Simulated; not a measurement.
# AsH₂ (doublet): B3LYP, CAM-B3LYP, wB97M-V over a scan of the scale of all distances, cc-pVDZ, part 2 of 3

Gaussian basis; cc-pVDZ, all electrons in the functionals.

### 15 CAM-B3LYP, 1.760

Contents of in.yaml:

```yaml
crystal:
  periodic: [false, false, false]
  atoms:
    - {symbol: As, position_ang: [0.000000, -0.049463, 0.000000]}
    - {symbol: H, position_ang: [0.000000, 1.838320, -1.911178]}
    - {symbol: H, position_ang: [0.000000, 1.838307, 1.911190]}
basis:
  gaussian: {orbitals: cc-pVDZ}
magnetization: {spin_polarized: true, initial_magnetization: 1}
hamiltonian: {xc: {name: CAM-B3LYP}}
```

On the command line:

```sh
dft run in.yaml --threads 1 --pin off --events-out ev --progress --plain --max-ram 2393MiB
```

What it wrote, cut to the lines that bear on the results:

```text
Functional definition: CAM-B3LYP
  name "CAM-B3LYP"
  cite "Yanai, Tew & Handy, Chem. Phys. Lett. 393, 51 (2004) doi:10.1016/j.cplett.2004.06.011"
  cite "Iikura, Tsuneda, Yanai & Hirao, J. Chem. Phys. 115, 3540 (2001) doi:10.1063/1.1383587"
  cite "Becke, Phys. Rev. A 38, 3098 (1988) doi:10.1103/PhysRevA.38.3098"
  cite "Lee, Yang & Parr, Phys. Rev. B 37, 785 (1988) doi:10.1103/PhysRevB.37.785"
[...]
417 factors; integrals over basis functions are off by at most 5.0e-4 eV
124 factors; integrals over basis functions are off by at most 3.0e-5 eV
[...]
mean field -60870.03841347 eV, -2236.9326525012 hartree, gradient 1.4e-5 eV, S^2 2.090450; 4 other end points of the search recorded, 0 dependent functions left out
reference -60870.03851930 eV, -2236.9326563903 hartree; 18, 17 occupied and 19, 20 virtual orbitals, 417 factors
Total energy: -60870.03851930 eV, -2236.9326563903 hartree
```

Run time: 4.4 s. Hardware: 1 thread of Arm Neoverse V1, shared host.

From the report: ⟨S²⟩ of the determinant 2.090 (pure doublet: 0.75). The determinant is far from a pure spin state, so its energy mixes those of several spin states (harmless only where they are near-degenerate, as at dissociation).

From 1.000: +508.0 kJ/mol.

### 16 CAM-B3LYP, 1.999

Contents of in.yaml:

```yaml
crystal:
  periodic: [false, false, false]
  atoms:
    - {symbol: As, position_ang: [0.000000, -0.056179, 0.000000]}
    - {symbol: H, position_ang: [0.000000, 2.087956, -2.170707]}
    - {symbol: H, position_ang: [0.000000, 2.087940, 2.170721]}
basis:
  gaussian: {orbitals: cc-pVDZ}
magnetization: {spin_polarized: true, initial_magnetization: 1}
hamiltonian: {xc: {name: CAM-B3LYP}}
```

The command is unchanged.

What it wrote, cut to the lines that bear on the results:

```text
Functional definition: CAM-B3LYP
  name "CAM-B3LYP"
  cite "Yanai, Tew & Handy, Chem. Phys. Lett. 393, 51 (2004) doi:10.1016/j.cplett.2004.06.011"
  cite "Iikura, Tsuneda, Yanai & Hirao, J. Chem. Phys. 115, 3540 (2001) doi:10.1063/1.1383587"
  cite "Becke, Phys. Rev. A 38, 3098 (1988) doi:10.1103/PhysRevA.38.3098"
  cite "Lee, Yang & Parr, Phys. Rev. B 37, 785 (1988) doi:10.1103/PhysRevB.37.785"
[...]
419 factors; integrals over basis functions are off by at most 2.2e-4 eV
124 factors; integrals over basis functions are off by at most 2.6e-5 eV
[...]
mean field -60869.52622619 eV, -2236.9138299656 hartree, gradient 5.6e-5 eV, S^2 2.490111; 5 other end points of the search recorded, 0 dependent functions left out
reference -60869.52633916 eV, -2236.9138341172 hartree; 18, 17 occupied and 19, 20 virtual orbitals, 419 factors
Total energy: -60869.52633916 eV, -2236.9138341172 hartree
```

Run time: 6.5 s. Hardware: 1 thread of Arm Neoverse V1, shared host.

From the report: ⟨S²⟩ of the determinant 2.490 (pure doublet: 0.75). The determinant is far from a pure spin state, so its energy mixes those of several spin states (harmless only where they are near-degenerate, as at dissociation).

From 1.000: +557.5 kJ/mol.

### 17 CAM-B3LYP, 2.356

Contents of in.yaml:

```yaml
crystal:
  periodic: [false, false, false]
  atoms:
    - {symbol: As, position_ang: [0.000000, -0.066212, 0.000000]}
    - {symbol: H, position_ang: [0.000000, 2.460842, -2.558372]}
    - {symbol: H, position_ang: [0.000000, 2.460824, 2.558389]}
basis:
  gaussian: {orbitals: cc-pVDZ}
magnetization: {spin_polarized: true, initial_magnetization: 1}
hamiltonian: {xc: {name: CAM-B3LYP}}
```

The command is unchanged.

What it wrote, cut to the lines that bear on the results:

```text
Functional definition: CAM-B3LYP
  name "CAM-B3LYP"
  cite "Yanai, Tew & Handy, Chem. Phys. Lett. 393, 51 (2004) doi:10.1016/j.cplett.2004.06.011"
  cite "Iikura, Tsuneda, Yanai & Hirao, J. Chem. Phys. 115, 3540 (2001) doi:10.1063/1.1383587"
  cite "Becke, Phys. Rev. A 38, 3098 (1988) doi:10.1103/PhysRevA.38.3098"
  cite "Lee, Yang & Parr, Phys. Rev. B 37, 785 (1988) doi:10.1103/PhysRevB.37.785"
[...]
419 factors; integrals over basis functions are off by at most 2.2e-4 eV
124 factors; integrals over basis functions are off by at most 3.1e-5 eV
[...]
mean field -60869.25261332 eV, -2236.9037748781 hartree, gradient 5.5e-6 eV, S^2 2.689006; 2 other end points of the search recorded, 0 dependent functions left out
reference -60869.25273576 eV, -2236.9037793779 hartree; 18, 17 occupied and 19, 20 virtual orbitals, 419 factors
Total energy: -60869.25273576 eV, -2236.9037793779 hartree
```

Wall time 4.1 s (1 thread of Arm Neoverse V1, shared host).

From the report: ⟨S²⟩ of the determinant 2.689 (pure doublet: 0.75). The determinant is far from a pure spin state, so its energy mixes those of several spin states (harmless only where they are near-degenerate, as at dissociation).

From 1.000: +583.9 kJ/mol.

### 18 wB97M-V, 0.896

Contents of in.yaml:

```yaml
crystal:
  periodic: [false, false, false]
  atoms:
    - {symbol: As, position_ang: [0.000000, -0.025181, 0.000000]}
    - {symbol: H, position_ang: [0.000000, 0.935872, -0.972963]}
    - {symbol: H, position_ang: [0.000000, 0.935865, 0.972970]}
basis:
  gaussian: {orbitals: cc-pVDZ}
magnetization: {spin_polarized: true, initial_magnetization: 1}
hamiltonian: {xc: {name: wB97M-V}}
output: {forces: true, orbitals: {seedname: orbitals}}
```

The command is unchanged.

What it wrote:

```text
Functional definition: wB97M-V
  name "wB97M-V"
  cite "Mardirossian & Head-Gordon, J. Chem. Phys. 144, 214110 (2016) doi:10.1063/1.4952647"
  cite "Becke, J. Chem. Phys. 107, 8554 (1997) doi:10.1063/1.475007"
  cite "Vydrov & Van Voorhis, J. Chem. Phys. 133, 244103 (2010) doi:10.1063/1.3521275"
  # Of w^i u^j: cxij and so on, Table III.
  parameter omega = 0.3/bohr
  parameter cx = 0.15
  parameter cx01 = 1.007
  parameter cx10 = 0.259
  parameter css00 = 0.443
  parameter css04 = -1.437
  parameter css10 = -4.535
  parameter css20 = -3.390
  parameter css43 = 4.278
  parameter cos00 = 1.000
  parameter cos10 = 1.358
  parameter cos20 = 2.924
  parameter cos21 = -8.812
  parameter cos60 = -1.390
  parameter cos61 = 9.142
  parameter b = 6.0
  parameter c = 0.01
  gx(w, u) = 1 - cx + cx01*u + cx10*w
  gss(w, u) = css00 + css04*u^4 + css10*w + css20*w^2 + css43*w^4*u^3
  gos(w, u) = cos00 + cos10*w + (cos20 + cos21*u)*w^2 + (cos60 + cos61*u)*w^6
  exchange = spin_sum(e_x_unif_sr(omega)*gx(b97_w, b97_u_x)) + cx*exact_x_sr(omega) + exact_x_lr(omega)
  correlation = spin_sum(e_c_pw_mod_same_spin*gss(b97_w, b97_u_same))
      + integral(e_c_pw_mod_opposite_spin*gos(b97_w_opposite, b97_u_opposite)) + vv10(b, c)
415 factors; integrals over basis functions are off by at most 1.0e-3 eV
118 factors; integrals over basis functions are off by at most 3.0e-6 eV
mean field evaluation 1: about -60867.6692 eV, gradient 3.2e0 eV
mean field evaluation 2: about -60867.7551 eV, gradient 7.2e-1 eV
mean field evaluation 4: about -60867.7710 eV, gradient 1.7e-1 eV
mean field evaluation 8: about -60867.7713 eV, gradient 3.0e-3 eV
mean field -60867.77132111 eV, -2236.8493383937 hartree, gradient 2.8e-5 eV, S^2 0.752513; 0 other end points of the search recorded, 0 dependent functions left out
the calculation of the forces begins
reference -60867.77134653 eV, -2236.8493393277 hartree; 18, 17 occupied and 19, 20 virtual orbitals, 415 factors
Total energy: -60867.77134653 eV, -2236.8493393277 hartree
Atom 0 at     0.000000    -0.025181     0.000000 Å, force    -0.000000    -5.689506    -0.000021 eV/Å
Atom 1 at     0.000000     0.935872    -0.972963 Å, force     0.000000     2.844764    -3.049408 eV/Å
Atom 2 at     0.000000     0.935865     0.972970 Å, force     0.000000     2.844742     3.049428 eV/Å
Dipole moment:    -0.000000     0.146711     0.000001 e Å
```

Wall time 4.9 s (1 thread of Arm Neoverse V1, shared host).

From the report: ⟨S²⟩ of the determinant 0.753 (pure doublet: 0.75).

### 19 wB97M-V, 1.000

Contents of in.yaml:

```yaml
crystal:
  periodic: [false, false, false]
  atoms:
    - {symbol: As, position_ang: [0.000000, -0.028104, 0.000000]}
    - {symbol: H, position_ang: [0.000000, 1.044500, -1.085896]}
    - {symbol: H, position_ang: [0.000000, 1.044492, 1.085904]}
basis:
  gaussian: {orbitals: cc-pVDZ}
magnetization: {spin_polarized: true, initial_magnetization: 1}
hamiltonian: {xc: {name: wB97M-V}}
output: {orbitals: {seedname: orbitals}}
```

The command is unchanged.

What it wrote, cut to the lines that bear on the results:

```text
Functional definition: wB97M-V
  name "wB97M-V"
  cite "Mardirossian & Head-Gordon, J. Chem. Phys. 144, 214110 (2016) doi:10.1063/1.4952647"
  cite "Becke, J. Chem. Phys. 107, 8554 (1997) doi:10.1063/1.475007"
  cite "Vydrov & Van Voorhis, J. Chem. Phys. 133, 244103 (2010) doi:10.1063/1.3521275"
  # Of w^i u^j: cxij and so on, Table III.
[...]
  gx(w, u) = 1 - cx + cx01*u + cx10*w
[...]
417 factors; integrals over basis functions are off by at most 7.0e-4 eV
118 factors; integrals over basis functions are off by at most 3.9e-6 eV
[...]
mean field -60868.35884938 eV, -2236.8709296592 hartree, gradient 8.4e-5 eV, S^2 0.752734; 0 other end points of the search recorded, 0 dependent functions left out
reference -60868.35887542 eV, -2236.8709306160 hartree; 18, 17 occupied and 19, 20 virtual orbitals, 417 factors
Total energy: -60868.35887542 eV, -2236.8709306160 hartree
```

It took 4.1 s on 1 thread of Arm Neoverse V1, shared host.

From the report: ⟨S²⟩ of the determinant 0.753 (pure doublet: 0.75).

### 20 wB97M-V, 1.133

Contents of in.yaml:

```yaml
crystal:
  periodic: [false, false, false]
  atoms:
    - {symbol: As, position_ang: [0.000000, -0.031842, 0.000000]}
    - {symbol: H, position_ang: [0.000000, 1.183419, -1.230321]}
    - {symbol: H, position_ang: [0.000000, 1.183410, 1.230329]}
basis:
  gaussian: {orbitals: cc-pVDZ}
magnetization: {spin_polarized: true, initial_magnetization: 1}
hamiltonian: {xc: {name: wB97M-V}}
output: {orbitals: {seedname: orbitals}}
```

Launched as before.

What it wrote:

```text
Functional definition: wB97M-V
  name "wB97M-V"
  cite "Mardirossian & Head-Gordon, J. Chem. Phys. 144, 214110 (2016) doi:10.1063/1.4952647"
  cite "Becke, J. Chem. Phys. 107, 8554 (1997) doi:10.1063/1.475007"
  cite "Vydrov & Van Voorhis, J. Chem. Phys. 133, 244103 (2010) doi:10.1063/1.3521275"
  # Of w^i u^j: cxij and so on, Table III.
  parameter omega = 0.3/bohr
  parameter cx = 0.15
  parameter cx01 = 1.007
  parameter cx10 = 0.259
  parameter css00 = 0.443
  parameter css04 = -1.437
  parameter css10 = -4.535
  parameter css20 = -3.390
  parameter css43 = 4.278
  parameter cos00 = 1.000
  parameter cos10 = 1.358
  parameter cos20 = 2.924
  parameter cos21 = -8.812
  parameter cos60 = -1.390
  parameter cos61 = 9.142
  parameter b = 6.0
  parameter c = 0.01
  gx(w, u) = 1 - cx + cx01*u + cx10*w
  gss(w, u) = css00 + css04*u^4 + css10*w + css20*w^2 + css43*w^4*u^3
  gos(w, u) = cos00 + cos10*w + (cos20 + cos21*u)*w^2 + (cos60 + cos61*u)*w^6
  exchange = spin_sum(e_x_unif_sr(omega)*gx(b97_w, b97_u_x)) + cx*exact_x_sr(omega) + exact_x_lr(omega)
  correlation = spin_sum(e_c_pw_mod_same_spin*gss(b97_w, b97_u_same))
      + integral(e_c_pw_mod_opposite_spin*gos(b97_w_opposite, b97_u_opposite)) + vv10(b, c)
417 factors; integrals over basis functions are off by at most 8.6e-4 eV
119 factors; integrals over basis functions are off by at most 6.4e-6 eV
mean field evaluation 1: about -60867.7186 eV, gradient 2.8e0 eV
mean field evaluation 2: about -60867.7888 eV, gradient 8.5e-1 eV
mean field evaluation 4: about -60867.8020 eV, gradient 3.4e-1 eV
mean field evaluation 8: about -60867.8034 eV, gradient 1.8e-2 eV
mean field evaluation 16: about -60867.8034 eV, gradient 5.0e-5 eV
mean field -60867.80338142 eV, -2236.8505165882 hartree, gradient 5.0e-5 eV, S^2 0.753657; 0 other end points of the search recorded, 0 dependent functions left out
reference -60867.80340821 eV, -2236.8505175727 hartree; 18, 17 occupied and 19, 20 virtual orbitals, 417 factors
Total energy: -60867.80340821 eV, -2236.8505175727 hartree
```

Wall time 4.4 s (1 thread of Arm Neoverse V1, shared host).

From the report: ⟨S²⟩ of the determinant 0.754 (pure doublet: 0.75).

From 1.000: +53.6 kJ/mol.

### 21 wB97M-V, 1.299

Contents of in.yaml:

```yaml
crystal:
  periodic: [false, false, false]
  atoms:
    - {symbol: As, position_ang: [0.000000, -0.036507, 0.000000]}
    - {symbol: H, position_ang: [0.000000, 1.356806, -1.410579]}
    - {symbol: H, position_ang: [0.000000, 1.356796, 1.410589]}
basis:
  gaussian: {orbitals: cc-pVDZ}
magnetization: {spin_polarized: true, initial_magnetization: 1}
hamiltonian: {xc: {name: wB97M-V}}
output: {orbitals: {seedname: orbitals}}
```

The command is unchanged.

What it wrote:

```text
Functional definition: wB97M-V
  name "wB97M-V"
  cite "Mardirossian & Head-Gordon, J. Chem. Phys. 144, 214110 (2016) doi:10.1063/1.4952647"
  cite "Becke, J. Chem. Phys. 107, 8554 (1997) doi:10.1063/1.475007"
  cite "Vydrov & Van Voorhis, J. Chem. Phys. 133, 244103 (2010) doi:10.1063/1.3521275"
  # Of w^i u^j: cxij and so on, Table III.
  parameter omega = 0.3/bohr
  parameter cx = 0.15
  parameter cx01 = 1.007
  parameter cx10 = 0.259
  parameter css00 = 0.443
  parameter css04 = -1.437
  parameter css10 = -4.535
  parameter css20 = -3.390
  parameter css43 = 4.278
  parameter cos00 = 1.000
  parameter cos10 = 1.358
  parameter cos20 = 2.924
  parameter cos21 = -8.812
  parameter cos60 = -1.390
  parameter cos61 = 9.142
  parameter b = 6.0
  parameter c = 0.01
  gx(w, u) = 1 - cx + cx01*u + cx10*w
  gss(w, u) = css00 + css04*u^4 + css10*w + css20*w^2 + css43*w^4*u^3
  gos(w, u) = cos00 + cos10*w + (cos20 + cos21*u)*w^2 + (cos60 + cos61*u)*w^6
  exchange = spin_sum(e_x_unif_sr(omega)*gx(b97_w, b97_u_x)) + cx*exact_x_sr(omega) + exact_x_lr(omega)
  correlation = spin_sum(e_c_pw_mod_same_spin*gss(b97_w, b97_u_same))
      + integral(e_c_pw_mod_opposite_spin*gos(b97_w_opposite, b97_u_opposite)) + vv10(b, c)
421 factors; integrals over basis functions are off by at most 4.8e-4 eV
119 factors; integrals over basis functions are off by at most 1.1e-5 eV
mean field evaluation 1: about -60866.2125 eV, gradient 3.2e0 eV
mean field evaluation 2: about -60866.2941 eV, gradient 1.5e0 eV
mean field evaluation 4: about -60866.3106 eV, gradient 4.6e-1 eV
mean field evaluation 8: about -60866.3215 eV, gradient 5.6e-2 eV
mean field evaluation 16: about -60866.3218 eV, gradient 2.5e-4 eV
mean field -60866.32179848 eV, -2236.7960694194 hartree, gradient 4.4e-5 eV, S^2 0.760498; 0 other end points of the search recorded, 0 dependent functions left out
reference -60866.32182617 eV, -2236.7960704371 hartree; 18, 17 occupied and 19, 20 virtual orbitals, 421 factors
Total energy: -60866.32182617 eV, -2236.7960704371 hartree
```

Wall time 5.5 s (1 thread of Arm Neoverse V1, shared host).

From the report: ⟨S²⟩ of the determinant 0.760 (pure doublet: 0.75).

From 1.000: +196.5 kJ/mol.

### 22 wB97M-V, 1.496

Contents of in.yaml:

```yaml
crystal:
  periodic: [false, false, false]
  atoms:
    - {symbol: As, position_ang: [0.000000, -0.042043, 0.000000]}
    - {symbol: H, position_ang: [0.000000, 1.562572, -1.624501]}
    - {symbol: H, position_ang: [0.000000, 1.562561, 1.624512]}
basis:
  gaussian: {orbitals: cc-pVDZ}
magnetization: {spin_polarized: true, initial_magnetization: 1}
hamiltonian: {xc: {name: wB97M-V}}
output: {forces: true, orbitals: {seedname: orbitals}}
```

The command is unchanged.

What it wrote:

```text
Functional definition: wB97M-V
  name "wB97M-V"
  cite "Mardirossian & Head-Gordon, J. Chem. Phys. 144, 214110 (2016) doi:10.1063/1.4952647"
  cite "Becke, J. Chem. Phys. 107, 8554 (1997) doi:10.1063/1.475007"
  cite "Vydrov & Van Voorhis, J. Chem. Phys. 133, 244103 (2010) doi:10.1063/1.3521275"
  # Of w^i u^j: cxij and so on, Table III.
  parameter omega = 0.3/bohr
  parameter cx = 0.15
  parameter cx01 = 1.007
  parameter cx10 = 0.259
  parameter css00 = 0.443
  parameter css04 = -1.437
  parameter css10 = -4.535
  parameter css20 = -3.390
  parameter css43 = 4.278
  parameter cos00 = 1.000
  parameter cos10 = 1.358
  parameter cos20 = 2.924
  parameter cos21 = -8.812
  parameter cos60 = -1.390
  parameter cos61 = 9.142
  parameter b = 6.0
  parameter c = 0.01
  gx(w, u) = 1 - cx + cx01*u + cx10*w
  gss(w, u) = css00 + css04*u^4 + css10*w + css20*w^2 + css43*w^4*u^3
  gos(w, u) = cos00 + cos10*w + (cos20 + cos21*u)*w^2 + (cos60 + cos61*u)*w^6
  exchange = spin_sum(e_x_unif_sr(omega)*gx(b97_w, b97_u_x)) + cx*exact_x_sr(omega) + exact_x_lr(omega)
  correlation = spin_sum(e_c_pw_mod_same_spin*gss(b97_w, b97_u_same))
      + integral(e_c_pw_mod_opposite_spin*gos(b97_w_opposite, b97_u_opposite)) + vv10(b, c)
416 factors; integrals over basis functions are off by at most 1.2e-3 eV
119 factors; integrals over basis functions are off by at most 1.4e-5 eV
mean field evaluation 1: about -60864.1245 eV, gradient 4.7e0 eV
mean field evaluation 2: about -60864.2294 eV, gradient 3.5e0 eV
mean field evaluation 4: about -60864.3341 eV, gradient 5.5e-1 eV
mean field evaluation 8: about -60864.3689 eV, gradient 2.8e-1 eV
mean field evaluation 16: about -60864.4062 eV, gradient 2.8e-2 eV
mean field evaluation 32: about -60864.0930 eV, gradient 1.7e0 eV
mean field -60864.40632850 eV, -2236.7256771960 hartree, gradient 3.8e-6 eV, S^2 1.000987; 3 other end points of the search recorded, 0 dependent functions left out
the calculation of the forces begins
reference -60864.40635705 eV, -2236.7256782453 hartree; 18, 17 occupied and 19, 20 virtual orbitals, 416 factors
Total energy: -60864.40635705 eV, -2236.7256782453 hartree
Atom 0 at     0.000000    -0.042043     0.000000 Å, force     0.000000     3.954737     0.000013 eV/Å
Atom 1 at     0.000000     1.562572    -1.624501 Å, force    -0.000000    -1.977376     2.022472 eV/Å
Atom 2 at     0.000000     1.562561     1.624512 Å, force    -0.000000    -1.977362    -2.022485 eV/Å
Dipole moment:     0.000000    -0.226257    -0.000001 e Å
```

Run time: 11 s. Hardware: 1 thread of Arm Neoverse V1, shared host.

From the report: ⟨S²⟩ of the determinant 1.001 (pure doublet: 0.75).

From 1.000: +381.4 kJ/mol.

### 23 wB97M-V, 1.760

Contents of in.yaml:

```yaml
crystal:
  periodic: [false, false, false]
  atoms:
    - {symbol: As, position_ang: [0.000000, -0.049463, 0.000000]}
    - {symbol: H, position_ang: [0.000000, 1.838320, -1.911178]}
    - {symbol: H, position_ang: [0.000000, 1.838307, 1.911190]}
basis:
  gaussian: {orbitals: cc-pVDZ}
magnetization: {spin_polarized: true, initial_magnetization: 1}
hamiltonian: {xc: {name: wB97M-V}}
output: {forces: true, orbitals: {seedname: orbitals}}
```

Same command.

What it wrote:

```text
Functional definition: wB97M-V
  name "wB97M-V"
  cite "Mardirossian & Head-Gordon, J. Chem. Phys. 144, 214110 (2016) doi:10.1063/1.4952647"
  cite "Becke, J. Chem. Phys. 107, 8554 (1997) doi:10.1063/1.475007"
  cite "Vydrov & Van Voorhis, J. Chem. Phys. 133, 244103 (2010) doi:10.1063/1.3521275"
  # Of w^i u^j: cxij and so on, Table III.
  parameter omega = 0.3/bohr
  parameter cx = 0.15
  parameter cx01 = 1.007
  parameter cx10 = 0.259
  parameter css00 = 0.443
  parameter css04 = -1.437
  parameter css10 = -4.535
  parameter css20 = -3.390
  parameter css43 = 4.278
  parameter cos00 = 1.000
  parameter cos10 = 1.358
  parameter cos20 = 2.924
  parameter cos21 = -8.812
  parameter cos60 = -1.390
  parameter cos61 = 9.142
  parameter b = 6.0
  parameter c = 0.01
  gx(w, u) = 1 - cx + cx01*u + cx10*w
  gss(w, u) = css00 + css04*u^4 + css10*w + css20*w^2 + css43*w^4*u^3
  gos(w, u) = cos00 + cos10*w + (cos20 + cos21*u)*w^2 + (cos60 + cos61*u)*w^6
  exchange = spin_sum(e_x_unif_sr(omega)*gx(b97_w, b97_u_x)) + cx*exact_x_sr(omega) + exact_x_lr(omega)
  correlation = spin_sum(e_c_pw_mod_same_spin*gss(b97_w, b97_u_same))
      + integral(e_c_pw_mod_opposite_spin*gos(b97_w_opposite, b97_u_opposite)) + vv10(b, c)
417 factors; integrals over basis functions are off by at most 5.0e-4 eV
119 factors; integrals over basis functions are off by at most 2.5e-5 eV
mean field evaluation 1: about -60861.3058 eV, gradient 7.8e0 eV
mean field evaluation 2: about -60861.0387 eV, gradient 9.8e0 eV
mean field evaluation 4: about -60862.0070 eV, gradient 7.7e-1 eV
mean field evaluation 8: about -60862.6386 eV, gradient 1.5e0 eV
mean field evaluation 16: about -60862.9559 eV, gradient 7.6e-6 eV
mean field evaluation 32: about -60862.9559 eV, gradient 2.1e-5 eV
mean field -60862.95589276 eV, -2236.6723746656 hartree, gradient 9.4e-6 eV, S^2 2.105806; 1 other end points of the search recorded, 0 dependent functions left out
the calculation of the forces begins
reference -60862.95592218 eV, -2236.6723757468 hartree; 18, 17 occupied and 19, 20 virtual orbitals, 417 factors
Total energy: -60862.95592218 eV, -2236.6723757468 hartree
Atom 0 at     0.000000    -0.049463     0.000000 Å, force    -0.000000     1.402909     0.000005 eV/Å
Atom 1 at     0.000000     1.838320    -1.911178 Å, force     0.000000    -0.701457     0.716312 eV/Å
Atom 2 at     0.000000     1.838307     1.911190 Å, force     0.000000    -0.701452    -0.716317 eV/Å
Dipole moment:    -0.000000    -0.137203    -0.000000 e Å
```

Wall time 7.5 s (1 thread of Arm Neoverse V1, shared host).

From the report: ⟨S²⟩ of the determinant 2.106 (pure doublet: 0.75). The determinant is far from a pure spin state, so its energy mixes those of several spin states (harmless only where they are near-degenerate, as at dissociation).

From 1.000: +521.3 kJ/mol.

[end of part 2 of 3]
